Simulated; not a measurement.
# H on a two-dimensional sheet of WSe₂: an adsorbate moved over the surface, part 4 of 4

How does the energy of H on a two-dimensional sheet of WSe₂ (3 atoms of substrate and one adsorbate in a 1 × 1 cell) change over two coordinates at once? A grid of runs gives the map.

DFT PBE+D3(BJ), scalar-relativistic, plane waves, PAW. Earlier steps stand in the parts before.

**9. The run at (1/6, 4/6) of the map's two axes**

The input, input.yaml:

```yaml
crystal:
  lattice:
    - [3.2854929709, 0.0, 0.0]
    - [-1.6427464855, 2.8453203767, 0.0]
    - [0.0, 0.0, 18.8693233387]
  atoms:
    - { symbol: Se, position: [0.3333333333, 0.6666666667, 0.2119842841] }
    - { symbol: W, position: [0.6666666667, 0.3333333333, 0.3012647336] }
    - { symbol: Se, position: [0.3333333333, 0.6666666667, 0.3905451831] }
    - { symbol: H, position: [0.5, 1.3333333333, 0.4246895943], spin: 1.0 }
basis:
  ecutwfc: 420
kpoints:
  mp_grid: { grid: [9, 9, 1] }
hamiltonian:
  xc: pbe
  pseudopotentials: { kind: paw, paw: { folder: soft_1 } }
  dispersion: d3bj
scf:
  occupations: { method: gaussian, width: 0.05 }
output:
  forces: true
  eigenvalues: true
  populations: true
magnetization:
  spin_polarized: true
relax:
  adjacent_minimum: "off"
  f_tol: 0.025
  max_steps: 16
  constraints: [{ sites: [0, 1, 2] }, { sites: [3], fix: xy }]
efield:
  axis: 3
  dipole_correction: true
  ramp_width: 0.04
```

Command:

```console
> dft run input.yaml --threads 2 --pin off --max-ram 6144MiB --backend cpu --events-out ev --progress --plain --runs-dir out
```

What it wrote:

```text
[... 156 lines left out ...]
SCF 7 converged in 8 iterations: F = -21340.508383 eV  dr2 = 3.82e-8
relax step   7: F+E_penalty+E_count = -21340.50838303 eV  Δ(F+E_penalty+E_count) = -4.416e-4 eV  max|allowed force component| = 1.150e-2 eV/Å  Δτ_max = 0.0227 Å  (8 SCF iters, accepted)
SCF converged after 8 iterations
Stability not checked: this state was not tested for a lower state beside it, because the mixer in use, unlike msr1, does not test its closes by its own steps (another_mixer; see scf.mixing.algorithm and scf.lower_state_search)
Magnetization: 0.9108 μB (23.9554 up, 23.0446 down)
Absolute magnetization: 0.9384 μB (∫|ρ↑−ρ↓|, with the PAW one-centre terms)
Spin contamination: 0.0122 ħ² per cell (⟨S²⟩ above its minimum at these occupations)
Per-site moments (μB) at R_I (Å): [(0.007803797990262228, 1.046501982327199), (0.15645234699385074, 1.046501982327199), (0.03633789194543204, 0.8433382698931127), (0.4360590126379202, 0.8433382698931127)]
Free energy (F): -21340.508383 eV
Harris-Foulkes:  -21340.508383 eV  (|F-HF|=1.32e-8)
Internal energy: -21340.507495 eV  (E = F + TS)
E sigma→0 (E₀):  -21340.507939 eV
Entropy (-TS):   -0.000888 eV (-0.222 meV/atom)
Fermi energy:    1.553101 eV
Dipole field:    D = -0.029392 V/Å  (p = -0.028652 e·Å, saw-weighted, corrected)
Work function:   Φ+ = 4.9482 eV   Φ− = 4.3936 eV
Levels:          The Fermi level and band energies are counted from a zero that moves with the ramp; work functions are not
--- Per-component energies (eV) ---
  E_band       = -1390.307484
  E_kinetic    = 656.914008
  E_local      = -40228.480405  (includes V_loc(G=0)·N_el)
  E_nonlocal   = -732.870316
  E_hartree    = 19938.473502
  E_xc         = -446.795636
  E_vxc        = -423.749137  (∫ρ·V_xc dr)
  E_paw        = -12838.237966  (= ΣΔE_a)
  E_vpaw       = -538.723242  (= ΣTr[D̂ρ^β])
  E_aug_tail   = -0.001424  (compensation charges beyond the density's cutoff)
  E_efield     = 0.000421  (sawtooth field / dipole correction)
  E_vefield    = -0.352254  (∫n·V_field dr)
  E_ewald      = 12311.628651
  E_disp       = -1.138330  (pairwise vdW)
  E_smearing   = -0.000888  (= −TS)
  E_closure    = -0.000000  (closes the sum)
  Σ components = -21340.508383   (vs F -21340.508383, Δ=0.00e0)
--- Forces (eV/Å), atoms counted from 1 ---
  atom   1  Se     0.02466812    -0.00490126    -0.01997311
  atom   2  W      0.06077595     0.08207401    -0.53924903
  atom   3  Se     0.10246892    -0.09834870     0.54773761
  atom   4  H     -0.18791019     0.02116565     0.01149863
  max |Σ_I F_I| component: 1.41e-5 eV/Å
--- Band table (eV; the first three rows and the last of 82) ---
  k-point 0 ↑: bands = ["-73.1410", "-46.9991", "-46.9951", "-46.9875", "-46.9680", "-46.9622", "-46.6999", "-46.6997", "-46.6688", "-46.6675", "-46.6550", "-37.4344", "-37.2826", "-37.2772", "-14.1820", "-12.9243", "-6.0075", "-2.8524", "-1.5575", "-1.5396", "-0.4575", "-0.4261", "-0.0758", "2.1832", "3.6495", "3.6856", "3.8932", "3.9101", "5.3727"]
[... 3 lines left out ...]
--- Relaxed structure (7 steps of the walk, 7 accepted, 0 SCFs on fresh bases) ---
  F+E_penalty+E_count = -21340.50838303 eV   max|allowed force component| = 1.150e-2 eV/Å
  atoms:
    - { symbol: Se, position: [0.3333333333, 0.6666666667, 0.2119842841] }
    - { symbol: W, position: [0.6666666666999999, 0.3333333333, 0.3012647336] }
    - { symbol: Se, position: [0.3333333333, 0.6666666667, 0.3905451831] }
    - { symbol: H, position: [0.4999999999999999, 1.3333333333, 0.4669933418619978] }
--- Löwdin populations: 4 sites ---
  site symbol       q [e]    m [muB]
     0     Se     16.0702     0.0174
     1      W     13.6642     0.2233
     2     Se     15.9803     0.0323
     3      H      1.0574     0.6159
  spilling = 0.004849 (of n_electrons = 47.000000)
```

Run time: 5.3 min. Hardware: 2 threads of Arm Neoverse N1, shared host; peak memory 0.62 GiB.

The relaxation lowered the energy by 0.323 eV over 7 steps; the largest move was 0.80 Å.

Read from this run: work function 4.95 eV (top face), 4.39 eV (bottom face); dipole along +c -0.029 e·Å per cell.

**10. Point (3/6, 2/6) of the map's two axes**

input.yaml: that of step 9 with these lines changed.

```diff
@@ -9,3 +9,3 @@
     - { symbol: Se, position: [0.3333333333, 0.6666666667, 0.3905451831] }
-    - { symbol: H, position: [0.5, 1.3333333333, 0.4246895943], spin: 1.0 }
+    - { symbol: H, position: [0.8333333333, 1.0, 0.4246895943], spin: 1.0 }
 basis:
```

Command:

```console
> dft run input.yaml --threads 2 --pin off --max-ram 6144MiB --backend cpu --events-out ev --progress --plain --runs-dir out
```

What it wrote:

```text
[... 127 lines left out ...]
SCF 5 converged in 2 iterations: F = -21340.800202 eV  dr2 = 1.49e-10
relax step   5: F+E_penalty+E_count = -21340.80020190 eV  Δ(F+E_penalty+E_count) = -2.365e-10 eV  max|allowed force component| = 7.863e-3 eV/Å  Δτ_max = 0.0000 Å  (2 SCF iters, accepted)
SCF converged after 2 iterations
Stability not checked: this state was not tested for a lower state beside it, because the mixer in use, unlike msr1, does not test its closes by its own steps (another_mixer; see scf.mixing.algorithm and scf.lower_state_search)
Magnetization: 0.0000 μB (23.5000 up, 23.5000 down)
Absolute magnetization: 0.0000 μB (∫|ρ↑−ρ↓|, with the PAW one-centre terms)
Spin contamination: 0.0000 ħ² per cell (⟨S²⟩ above its minimum at these occupations)
Per-site moments (μB) at R_I (Å): [(-2.842072350842285e-7, 1.046501982327199), (5.768126727651151e-6, 1.046501982327199), (1.298497043612658e-7, 0.744595913232769), (6.075960247237578e-6, 0.744595913232769)]
Free energy (F): -21340.800202 eV
Harris-Foulkes:  -21340.800202 eV  (|F-HF|=2.26e-10)
Internal energy: -21340.798659 eV  (E = F + TS)
E sigma→0 (E₀):  -21340.799431 eV
Entropy (-TS):   -0.001542 eV (-0.386 meV/atom)
Fermi energy:    1.605748 eV
Dipole field:    D = -0.011424 V/Å  (p = -0.011136 e·Å, saw-weighted, corrected)
Work function:   Φ+ = 4.6806 eV   Φ− = 4.4650 eV
Levels:          The Fermi level and band energies are counted from a zero that moves with the ramp; work functions are not
--- Per-component energies (eV) ---
  E_band       = -1390.119361
  E_kinetic    = 657.689088
  E_local      = -40439.593435  (includes V_loc(G=0)·N_el)
  E_nonlocal   = -732.570577
  E_hartree    = 20043.885037
  E_xc         = -446.998812
  E_vxc        = -424.071246  (∫ρ·V_xc dr)
  E_paw        = -12838.555071  (= ΣΔE_a)
  E_vpaw       = -539.202040  (= ΣTr[D̂ρ^β])
  E_aug_tail   = -0.001419  (compensation charges beyond the density's cutoff)
  E_efield     = 0.000064  (sawtooth field / dipole correction)
  E_vefield    = -0.141291  (∫n·V_field dr)
  E_ewald      = 12416.460630
  E_disp       = -1.114165  (pairwise vdW)
  E_smearing   = -0.001542  (= −TS)
  E_closure    = 0.000000  (closes the sum)
  Σ components = -21340.800202   (vs F -21340.800202, Δ=0.00e0)
--- Forces (eV/Å), atoms counted from 1 ---
  atom   1  Se    -0.07593196     0.02422403    -0.03798590
  atom   2  W     -0.55751937    -0.11879661    -1.23579943
  atom   3  Se     0.83290298     0.49475219     1.26592583
  atom   4  H     -0.19945185    -0.40017994     0.00786341
  max |Σ_I F_I| component: 3.92e-6 eV/Å
--- Band table (eV; the first three rows and the last of 82) ---
  k-point 0 ↑: bands = ["-72.9162", "-47.1849", "-47.1698", "-47.1606", "-47.1221", "-47.1157", "-46.6135", "-46.6128", "-46.5804", "-46.5788", "-46.5658", "-37.1874", "-37.0743", "-37.0465", "-14.2818", "-12.9309", "-5.9790", "-2.5147", "-1.4467", "-1.4092", "-0.3456", "-0.2953", "0.2047", "3.0089", "3.7151", "4.0007", "4.0208", "4.1234", "5.5610"]
[... 3 lines left out ...]
--- Relaxed structure (5 steps of the walk, 5 accepted, 0 SCFs on fresh bases) ---
  F+E_penalty+E_count = -21340.80020190 eV   max|allowed force component| = 7.863e-3 eV/Å
  atoms:
    - { symbol: Se, position: [0.3333333333, 0.6666666667, 0.2119842841] }
    - { symbol: W, position: [0.6666666666999999, 0.3333333333, 0.3012647336] }
    - { symbol: Se, position: [0.3333333333, 0.6666666667, 0.3905451831] }
    - { symbol: H, position: [0.8333333333, 1.0, 0.44760878362357776] }
--- Löwdin populations: 4 sites ---
  site symbol       q [e]    m [muB]
     0     Se     16.0638    -0.0000
     1      W     13.7003     0.0000
     2     Se     15.9119    -0.0000
     3      H      1.0781     0.0000
  spilling = 0.005231 (of n_electrons = 47.000000)
```

Wall time 4 min (2 threads of Arm Neoverse N1, shared host); peak memory 0.63 GiB.

The relaxation lowered the energy by 0.285 eV over 5 steps; the largest move was 0.43 Å.

From the log: work function 4.68 eV (top face), 4.47 eV (bottom face); dipole along +c -0.011 e·Å per cell.

**11. The map**

10 points were computed, 26 more follow by symmetry. Energies in eV, from the lowest computed point:

```csv
"position of H4 along the second surface vector, from above Se3 ↓, position of H4 along the first surface vector, from above Se3 →",0/6,1/6,2/6,3/6,4/6,5/6
5/6,0.63,0.67,0.75,0.75,0.67,0.63
4/6,0.51,0.75,0.76,0.75,0.51,0.40
3/6,0.63,0.75,0.75,0.63,0.45,0.45
2/6,0.51,0.67,0.51,0.45,0.00,0.45
1/6,0.63,0.63,0.40,0.45,0.45,0.40
0/6,0.74,0.63,0.51,0.63,0.51,0.63
```

On the same grid, band gap on the k-mesh (eV):

```
position of H4 along the second surface vector, from above Se3 ↓, position of H4 along the first surface vector, from above Se3 →   0/6   1/6   2/6   3/6   4/6   5/6
                                                                                                                              5/6  0.00  0.00  0.00  0.00  0.00  0.00
                                                                                                                              4/6  0.00  0.00  0.93  0.00  0.00  0.00
                                                                                                                              3/6  0.00  0.00  0.00  0.00  0.00  0.00
                                                                                                                              2/6  0.00  0.00  0.00  0.00  0.00  0.00
                                                                                                                              1/6  0.00  0.00  0.00  0.00  0.00  0.00
                                                                                                                              0/6  0.00  0.00  0.00  0.00  0.00  0.00
```

**12. What came out**

This closing draws on all 4 parts.

| quantity | value |
| --- | --- |
| lowest point | a place at or below the level of the top layer, (4/6, 2/6) of the map's two axes |
| highest computed point | (2/6, 4/6) of the map's two axes, 0.76 eV above the lowest |
| lowest point against the clean substrate (no gas reference taken off) | -14.475 eV |
| band gap on the k-mesh (eV) | 0.00 at (0/6, 0/6) of the map's two axes to 0.93 at (2/6, 4/6) of the map's two axes; 0.00 at the lowest point |
| time for all points | 29 min on 2 threads, shared host |

**Reading.** The lowest computed point is at a place at or below the level of the top layer, (4/6, 2/6) of the map's two axes. The highest computed point, a threefold hollow over a second-layer W atom, (2/6, 4/6) of the map's two axes, lies 0.76 eV above the lowest. At some places the adsorbate sinks into or below the top layer, so the map has steps. The gap on the mesh closes on part of the grid. These runs have no spin-orbit coupling; with W it would split and shift bands.

The gaps are Kohn-Sham values of a semilocal functional, not quasiparticle or optical gaps. Such gaps usually fall short of the measured ones.
